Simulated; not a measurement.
# H₂Br+ (singlet): correlated methods under varied settings at distance Br1–H2 = 1.447 Å

What do other methods and options give for H₂Br+ (singlet) at this geometry, and how long do they take?

Method: the settings change from run to run; program: unnamed code, Gaussian basis.

24 further runs of the same task are left out: 21 that didn't finish, 3 set aside as unsound or not needed. Runs told in other sessions of the task aren't counted.

**1. The geometry**

The geometry derives from a PBE0/def2-TZVP stationary point (not a proven minimum). One bond is set to the value named and the two fragments are kept rigid. No spin-orbit coupling is included. The filled d shell of Br may be among the frozen orbitals whatever the setting's name suggests.

3 atoms, charge 1, spin multiplicity 1.

Atoms are counted from 1 here; the program's logs count them from 0.

Bond lengths: Br1–H2 1.447 Å, Br1–H3 1.447 Å. Angles: H2–Br1–H3 92.5°.

**2. CCSD on RHF/def2-TZVP**

File in.yaml:

```yaml
crystal:
  periodic: [false, false, false]
  atoms:
    - {symbol: Br, position_ang: [0.000000, -0.024617, 0.000000]}
    - {symbol: H, position_ang: [0.000000, 0.975758, -1.045847]}
    - {symbol: H, position_ang: [0.000000, 0.975758, 1.045847]}
basis:
  gaussian: {orbitals: def2-TZVP, point_charges: [{charge: -1.00, position_ang: [3.753, 0.250, -0.106]}]}
total_charge: 1
magnetization: {spin_polarized: false}
correlation: {method: ccsd, electrons: valence}
```

Run with:

```
dft run in.yaml --threads 1 --pin off --events-out ev --progress --plain --max-ram 2393MiB
```

Standard output:

```text
Functional definition: HF
  name "HF"
  cite "Fock, Z. Phys. 61, 126 (1930) doi:10.1007/BF01340294"
  parent pbe
  exchange = exact_x
  correlation = 0
428 factors; integrals over basis functions are off by at most 9.6e-4 eV
mean field evaluation 1: about -70023.8237 eV, gradient 1.7e1 eV
mean field evaluation 2: about -70023.8544 eV, gradient 1.7e1 eV
mean field evaluation 4: about -70024.6805 eV, gradient 1.7e0 eV
mean field evaluation 8: about -70024.6964 eV, gradient 9.3e-2 eV
mean field evaluation 16: about -70024.5455 eV, gradient 9.2e0 eV
mean field -70024.69648048 eV, -2573.3601312137 hartree, gradient 1.4e-6 eV, S^2 0.000000; 0 other end points of the search recorded, 0 dependent functions left out
9 core orbitals not correlated: weight in the atoms' cores, before any rotation towards them, 1.000 or more for the frozen orbitals, at most 0.000 for the correlated occupied ones
reference -70024.69648048 eV, -2573.3601312137 hartree; 9, 9 occupied and 42, 42 virtual orbitals, 428 factors
second order -7.73974326 eV of doubles, -0.00000000 eV of singles
cycle   1  -7.91356075 eV  change   -1.7e-1 eV  update   4.9e-2
cycle   2  -8.12713299 eV  change   -2.1e-1 eV  update   1.5e-2
cycle   3  -8.12935225 eV  change   -2.2e-3 eV  update   4.6e-3
cycle   4  -8.13000879 eV  change   -6.6e-4 eV  update   1.2e-3
cycle   5  -8.12982487 eV  change    1.8e-4 eV  update   3.0e-4
cycle   6  -8.12976901 eV  change    5.6e-5 eV  update   1.0e-4
cycle   7  -8.12977522 eV  change   -6.2e-6 eV  update   2.2e-5
Total energy: -70032.82625571 eV, -2573.6588949426 hartree
```

Run time: 0.51 s. Hardware: 1 thread of AMD EPYC 9B14, shared host.

From the report: correlation -8.1298 eV; T1 0.006; largest double amplitude 0.05.

**3. CCSD/6-31G**

File in.yaml:

```yaml
crystal:
  periodic: [false, false, false]
  atoms:
    - {symbol: Br, position_ang: [0.000000, -0.024617, 0.000000]}
    - {symbol: H, position_ang: [0.000000, 0.975758, -1.045847]}
    - {symbol: H, position_ang: [0.000000, 0.975758, 1.045847]}
basis:
  gaussian: {orbitals: 6-31G}
total_charge: 1
magnetization: {spin_polarized: false}
hamiltonian: {xc: {name: PBE}}
correlation: {method: ccsd, electrons: outside_noble_gas}
output: {forces: true}
```

Same command.

Standard output (excerpt; [...] marks lines left out):

```text
Functional definition: PBE
  name "PBE"
  cite "Perdew, Burke & Ernzerhof, Phys. Rev. Lett. 77, 3865 (1996) doi:10.1103/PhysRevLett.77.3865"
  parent pbe
[...]
323 factors; integrals over basis functions are off by at most 7.2e-4 eV
[...]
mean field -70047.54005450 eV, -2574.1996170749 hartree, gradient 1.4e-6 eV, S^2 0.000000; 0 other end points of the search recorded, 0 dependent functions left out
14 core orbitals not correlated: weight in the atoms' cores, before any rotation towards them, 1.000 or more for the frozen orbitals, at most 0.000 for the correlated occupied ones
reference -70009.78690218 eV, -2572.8122143171 hartree; 4, 4 occupied and 15, 15 virtual orbitals, 323 factors
second order -1.55353293 eV of doubles, -0.09974615 eV of singles
cycle   1  -1.90869916 eV  change   -2.6e-1 eV  update   4.1e-2
[...]
cycle   7  -2.02889669 eV  change   -6.4e-6 eV  update   4.5e-6
[...]
Total energy: -70011.81579887 eV, -2572.8867748952 hartree
Atom 0 at     0.000000    -0.024617     0.000000 Å, force    -0.000000    -0.379504     0.000000 eV/Å
Atom 1 at     0.000000     0.975758    -1.045847 Å, force     0.000000     0.189752    -0.421533 eV/Å
Atom 2 at     0.000000     0.975758     1.045847 Å, force    -0.000000     0.189752     0.421533 eV/Å
Dipole moment:    -0.000000     0.504435     0.000000 e Å
```

It took 0.69 s on 1 thread of AMD EPYC 9B14, shared host.

From the report: correlation -2.0289 eV; T1 0.013; largest double amplitude 0.07. The orbitals are Kohn-Sham ones, so correlation energy and T1 don't compare with those on Hartree-Fock orbitals.

**4. CASCI(2,9)/6-31G**

in.yaml, as its differences from that of step 3:

```diff
@@ -9,5 +9,2 @@
 total_charge: 1
-magnetization: {spin_polarized: false}
-hamiltonian: {xc: {name: PBE}}
-correlation: {method: ccsd, electrons: outside_noble_gas}
-output: {forces: true}
+correlation: {active_space: {window: {electrons: 2, orbitals: 9}, fixed_orbitals: true}}
```

Same command.

Standard output:

```text
Functional definition: HF
  name "HF"
  cite "Fock, Z. Phys. 61, 126 (1930) doi:10.1007/BF01340294"
  parent pbe
  exchange = exact_x
  correlation = 0
323 factors; integrals over basis functions are off by at most 7.2e-4 eV
mean field evaluation 1: about -70009.1595 eV, gradient 1.7e1 eV
mean field evaluation 2: about -70009.1621 eV, gradient 1.7e1 eV
mean field evaluation 4: about -70010.0297 eV, gradient 1.2e0 eV
mean field evaluation 8: about -70010.0323 eV, gradient 3.2e-4 eV
mean field -70010.03226905 eV, -2572.8212313833 hartree, gradient 2.3e-6 eV, S^2 0.000000; 0 other end points of the search recorded, 0 dependent functions left out
reference -70010.03226905 eV, -2572.8212313833 hartree; 18, 18 occupied and 15, 15 virtual orbitals, 323 factors
state -70010.11219804 eV, -2572.8241687193 hartree
Total energy: -70010.11219804 eV, -2572.8241687193 hartree
```

Wall time 0.18 s (1 thread of AMD EPYC 9B14, shared host).

From the report: 29 determinants; active occupations 2.00, 0.00, 0.00, 0.00, 0.00, 0.00, 0.00, 0.00, 0.00.

**5. CCSD/6-31G***

in.yaml, as its differences from that of step 4:

```diff
@@ -7,4 +7,8 @@
 basis:
-  gaussian: {orbitals: 6-31G}
+  gaussian: {orbitals: "6-31G*"}
 total_charge: 1
-correlation: {active_space: {window: {electrons: 2, orbitals: 9}, fixed_orbitals: true}}
+magnetization: {spin_polarized: false}
+hamiltonian: {xc: {name: B3LYP}}
+correlation: {method: ccsd, electrons: all}
+scf: {lower_state_search: off}
+output: {forces: true}
```

The command is unchanged.

Standard output (excerpt; [...] marks lines left out):

```text
Functional definition: B3LYP
  name "B3LYP"
  cite "Stephens, Devlin, Chabalowski & Frisch, J. Phys. Chem. 98, 11623 (1994) doi:10.1021/j100096a001"
  cite "Becke, Phys. Rev. A 38, 3098 (1988) doi:10.1103/PhysRevA.38.3098"
  cite "Lee, Yang & Parr, Phys. Rev. B 37, 785 (1988) doi:10.1103/PhysRevB.37.785"
  cite "Vosko, Wilk & Nusair, Can. J. Phys. 58, 1200 (1980) doi:10.1139/p80-159"
[...]
395 factors; integrals over basis functions are off by at most 6.5e-4 eV
[...]
mean field -70061.33280072 eV, -2574.7064911494 hartree, gradient 3.1e-7 eV, S^2 0.000000; 0 other end points of the search recorded, 0 dependent functions left out
reference -70011.95573770 eV, -2572.8919175523 hartree; 18, 18 occupied and 21, 21 virtual orbitals, 395 factors
second order -8.95464802 eV of doubles, -0.24369837 eV of singles
cycle   1  -8.80108711 eV  change    3.9e-1 eV  update   4.8e-2
[...]
cycle   8  -9.04323787 eV  change   -5.6e-6 eV  update   3.3e-6
[...]
Total energy: -70020.99897557 eV, -2573.2242504143 hartree
Atom 0 at     0.000000    -0.024617     0.000000 Å, force    -0.000000    -0.137689     0.000000 eV/Å
Atom 1 at     0.000000     0.975758    -1.045847 Å, force     0.000000     0.068844    -0.108648 eV/Å
Atom 2 at     0.000000     0.975758     1.045847 Å, force    -0.000000     0.068844     0.108648 eV/Å
Dipole moment:     0.000000     0.430000    -0.000000 e Å
Checks for a lower state left out: starts, cluster_reference, orbital_swaps, neighbouring_geometries, increment
```

It took 1.6 s on 1 thread of AMD EPYC 9B14, shared host.

From the report: correlation -9.0432 eV; T1 0.005; largest double amplitude 0.06. The orbitals are Kohn-Sham ones, so correlation energy and T1 don't compare with those on Hartree-Fock orbitals.

**6. MRCISD+Q(2,7)/6-31G**

File in.yaml:

```yaml
crystal:
  periodic: [false, false, false]
  atoms:
    - {symbol: Br, position_ang: [0.000000, -0.024617, 0.000000]}
    - {symbol: H, position_ang: [0.000000, 0.975758, -1.045847]}
    - {symbol: H, position_ang: [0.000000, 0.975758, 1.045847]}
basis:
  gaussian: {orbitals: 6-31G}
total_charge: 1
correlation: {method: fic_mrcisd_q, electrons: outside_noble_gas, active_space: {window: {electrons: 2, orbitals: 7}}}
```

Launched as before.

Standard output (excerpt; [...] marks lines left out):

```text
Functional definition: HF
  name "HF"
  cite "Fock, Z. Phys. 61, 126 (1930) doi:10.1007/BF01340294"
  parent pbe
[...]
323 factors; integrals over basis functions are off by at most 7.2e-4 eV
[...]
mean field -70010.03226905 eV, -2572.8212313833 hartree, gradient 2.3e-6 eV, S^2 0.000000; 0 other end points of the search recorded, 0 dependent functions left out
reference -70010.03226905 eV, -2572.8212313833 hartree; 18, 18 occupied and 15, 15 virtual orbitals, 323 factors
state -70010.59516244 eV, -2572.8419173339 hartree
contracted CI cycle   1: correlation 0.00000000 eV, 0.0000000000 hartree, residual 9.95e0 eV
contracted CI cycle   2: correlation -1.16022820 eV, -0.0426375997 hartree, residual 3.46e0 eV
contracted CI cycle   3: correlation -1.30223454 eV, -0.0478562366 hartree, residual 1.63e0 eV
contracted CI cycle   4: correlation -1.32843679 eV, -0.0488191517 hartree, residual 6.76e-1 eV
contracted CI cycle   5: correlation -1.33294744 eV, -0.0489849151 hartree, residual 2.79e-1 eV
contracted CI cycle   6: correlation -1.33367818 eV, -0.0490117690 hartree, residual 1.24e-1 eV
contracted CI cycle   7: correlation -1.33383852 eV, -0.0490176614 hartree, residual 6.09e-2 eV
contracted CI cycle   8: correlation -1.33387677 eV, -0.0490190671 hartree, residual 2.88e-2 eV
contracted CI cycle   9: correlation -1.33388552 eV, -0.0490193888 hartree, residual 1.38e-2 eV
contracted CI cycle  10: correlation -1.33388728 eV, -0.0490194535 hartree, residual 6.16e-3 eV
contracted CI cycle  11: correlation -1.33388759 eV, -0.0490194648 hartree, residual 2.31e-3 eV
contracted CI cycle  12: correlation -1.33388764 eV, -0.0490194666 hartree, residual 9.66e-4 eV
state -70010.59516244 eV, -2572.8419173339 hartree; corrected -70011.96619452 eV, -2572.8923018334 hartree
WARN: 3 active orbitals are nearly empty or full. The corrections depend on them more than the energy does, and are more stable in an active space without them
Total energy: -70011.96619452 eV, -2572.8923018334 hartree
```

Run time: 3.5 s. Hardware: 1 thread of AMD EPYC 9B14, shared host.

From the report: 37 determinants; active occupations 1.97, 0.03, 0.00, 0.00, 0.00, 0.00, 0.00. The report marks this result as in doubt.

**7. The runs in one table**

Where basis and cores are those of an earlier FCI/6-31G run (-70011.9628 eV), and the records show the same count of frozen orbitals and kind of state, the miss against it is given; a blank cell means that this couldn't be shown. † marks a result that the program doubts.

| level | correlated | functions | energy (eV) | from FCI (meV) | time |
| --- | --- | --- | --- | --- | --- |
| CCSD on RHF/def2-TZVP (beside a point charge) | valence | 60 | -70032.8263 |  | 0.51 s |
| CCSD/6-31G (on PBE orbitals) | outside noble gas | 33 | -70011.8158 | 147.0 | 0.69 s |
| CASCI(2,9)/6-31G |  | 33 | -70010.1122 | 1850.6 | 0.18 s |
| CCSD/6-31G* (on B3LYP orbitals) | all | 39 | -70020.9990 |  | 1.6 s |
| MRCISD+Q(2,7)/6-31G † | outside noble gas | 33 | -70011.9662 | -3.4 | 3.5 s |

**8. Results**

```
quantity                         value
    runs                             5
quickest      CASCI(2,9)/6-31G, 0.18 s
 slowest  MRCISD+Q(2,7)/6-31G †, 3.5 s
```

Total energies in different bases, with other cores or another treatment of relativity can't be set against each other. «valence» and «outside noble gas» are the program's key words; the logs give how many orbitals each freezes, and for Ga to Kr the 3d shell needn't follow the word's plain sense. MRCISD+Q(2,7)/6-31G † took 20 times as long as CASCI(2,9)/6-31G; the jobs differ in more than the method. Among the correlated runs with a miss given, it spans -3 to +147 meV. Hartree-Fock, CASSCF and CASCI lack dynamic correlation by design. Cores frozen from Kohn-Sham orbitals shift the total energy.
